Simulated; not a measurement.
## Molecular dynamics of Li3P4H8O12

The input (input.yaml):

```yaml
accuracy: low
crystal:
  lattice:
    - [10.9419435765, 0.0, 0.0]
    - [0.0, 5.0276190746, 0.0]
    - [0.0, 0.0, 5.1500505274]
  atoms:
    - { symbol: Li, position: [0.40305026, 0.97694921, 0.23199677] }
    - { symbol: Li, position: [0.89959956, 0.51648828, 0.26264888] }
    - { symbol: Li, position: [0.56993536, -0.0553654, 0.77837292] }
    - { symbol: H, position: [0.12288774, 0.93717382, 0.56473135] }
    - { symbol: H, position: [0.8284449, 0.00200528, 0.10093376] }
    - { symbol: H, position: [0.65725234, 0.48497165, 0.59231845] }
    - { symbol: H, position: [0.34032095, 0.54913214, 0.14510011] }
    - { symbol: H, position: [0.63520289, 0.5359863, 0.11163042] }
    - { symbol: H, position: [0.84144791, 0.11179094, 0.69360292] }
    - { symbol: H, position: [0.11266197, 0.93278526, 0.0730681] }
    - { symbol: H, position: [0.36369475, 0.40791156, 0.62714998] }
    - { symbol: P, position: [0.33212084, 0.67671468, 0.74153384] }
    - { symbol: P, position: [0.65101383, 0.28491779, 0.2059522] }
    - { symbol: P, position: [0.83265373, 0.83491997, 0.72985184] }
    - { symbol: P, position: [0.13668374, 0.16758036, 0.21595194] }
    - { symbol: O, position: [0.41074261, 0.8791825, 0.6004275] }
    - { symbol: O, position: [0.92720297, 0.66737577, 0.59970466] }
    - { symbol: O, position: [0.56654653, 0.0693882, 0.11685875] }
    - { symbol: O, position: [0.05200968, 0.38337159, 0.10865637] }
    - { symbol: O, position: [0.11522116, 0.13608135, 0.52094892] }
    - { symbol: O, position: [0.19554863, 0.70964054, 0.71072943] }
    - { symbol: O, position: [0.62116795, 0.30951471, 0.51482255] }
    - { symbol: O, position: [0.84986383, 0.8187053, 0.05363666] }
    - { symbol: O, position: [0.70416883, 0.7761969, 0.62955282] }
    - { symbol: O, position: [0.28013812, 0.21362602, 0.19308087] }
    - { symbol: O, position: [0.38005595, 0.6754215, 0.03593326] }
    - { symbol: O, position: [0.78786259, 0.26292952, 0.15719593] }
basis:
  ecutwfc: 420.0
kpoints:
  mp_grid: { grid: [1, 2, 2] }
hamiltonian:
  xc: pbe
scf:
  occupations: { method: fermi_dirac, width: 0.05 }
  lower_state_search: "off"
md:
  timestep: 0.75
  n_steps: 400
  ensemble: nvt_langevin
  temperature: 800.0
  initial_velocities: maxwell_boltzmann
  seed: 668766
  friction: 0.02
```

Command:

```bash
$ dft run input.yaml --threads 1 --pin off --max-ram 3072MiB --backend cpu --events-out ev --progress --plain --runs-dir out
```

It goes on from the last frame of an earlier run, with new velocities.

Output, in part (step lines):

```
md step     0: t =     0.00 fs  T =   770.4 K  F+E_penalty+E_count = -10582.20491115 eV  E_kin = 2.688608 eV  (23 SCF iters)
md step     1: t =     0.75 fs  T =   794.0 K  F+E_penalty+E_count = -10582.25761447 eV  E_kin = 2.771238 eV  (12 SCF iters)
md step     2: t =     1.50 fs  T =   827.5 K  F+E_penalty+E_count = -10582.29052917 eV  E_kin = 2.888151 eV  (13 SCF iters)
md step     3: t =     2.25 fs  T =   796.1 K  F+E_penalty+E_count = -10582.28552878 eV  E_kin = 2.778472 eV  (13 SCF iters)
md step     4: t =     3.00 fs  T =   793.1 K  F+E_penalty+E_count = -10582.24575407 eV  E_kin = 2.767765 eV  (13 SCF iters)
md step     5: t =     3.75 fs  T =   856.0 K  F+E_penalty+E_count = -10582.17788508 eV  E_kin = 2.987403 eV  (9 SCF iters)
md step     6: t =     4.50 fs  T =   823.9 K  F+E_penalty+E_count = -10582.09613868 eV  E_kin = 2.875548 eV  (10 SCF iters)
md step     7: t =     5.25 fs  T =   795.1 K  F+E_penalty+E_count = -10582.00809035 eV  E_kin = 2.775003 eV  (10 SCF iters)
[... lines left out ...]
md step   400: t =   300.00 fs  T =   783.3 K  F+E_penalty+E_count = -10580.84716999 eV  E_kin = 2.733694 eV  (13 SCF iters)
```

The steps, from the saved trajectory:

```
time (fs)  T (K)  potential energy less start (eV)
      0.0    770                             0.000
      9.8    638                             0.746
     19.5    908                             0.212
     29.2    562                             1.177
     39.0    717                             1.189
     48.8    940                             0.628
     58.5    816                             1.056
     68.2    706                             1.428
     78.0    819                             1.243
     87.8    691                             1.629
     97.5    777                             0.900
    107.2    655                             1.150
    117.0    921                             0.532
    126.8    783                             0.982
    136.5    675                             1.104
    146.2    939                             0.871
    156.0    950                             1.317
    165.8    849                             1.375
    175.5   1317                             0.403
    185.2   1038                             1.328
    195.0   1105                             1.030
    204.8    910                             1.358
    214.5    636                             1.980
    224.2    718                             1.413
    234.0   1089                             0.718
    243.8    988                             1.168
    253.5    748                             1.426
    263.2    709                             1.027
    273.0    708                             1.118
    282.8    708                             1.655
    292.5    793                             1.582
```

The run went to its last step. A run of 0.3 ps of so small a system gives no equilibrium averages. Limits of this set-up: coarse k mesh, odd electron count without spin, low accuracy level.

Mean squared displacements from the first frame to the last, about the centre of mass: Li 0.26 Å², H 0.62 Å², P 0.06 Å², O 0.24 Å².

Last frame:

```xyz
27
Lattice="10.9419 0.0000 0.0000 0.0000 5.0276 0.0000 0.0000 0.0000 5.1501" Properties=species:S:1:pos:R:3
Li 4.480 4.510 1.109
Li 9.919 3.149 1.380
Li 6.039 -0.228 4.213
H 1.572 4.216 3.128
H 8.693 0.506 0.344
H 7.182 2.273 4.055
H 3.468 1.696 1.148
H 6.518 2.962 1.718
H 8.609 -0.079 3.027
H 1.359 4.757 0.273
H 3.667 1.807 3.480
P 3.523 3.214 3.899
P 6.769 1.453 1.455
P 9.027 3.823 3.894
P 1.433 0.793 1.194
O 4.370 4.139 3.040
O 9.984 3.020 3.079
O 5.875 0.777 0.484
O 0.594 1.953 0.847
O 1.021 0.212 2.518
O 2.070 3.338 3.649
O 6.798 0.881 2.869
O 9.412 4.391 0.077
O 7.513 3.201 4.308
O 3.028 0.886 1.273
O 3.929 3.132 0.210
O 8.335 1.405 0.824
```

Time of the run: 20 min on 1 thread of Intel(R) Xeon(R) Platinum 8488C (Sapphire Rapids) (shared host), peak memory 0.64 GiB.
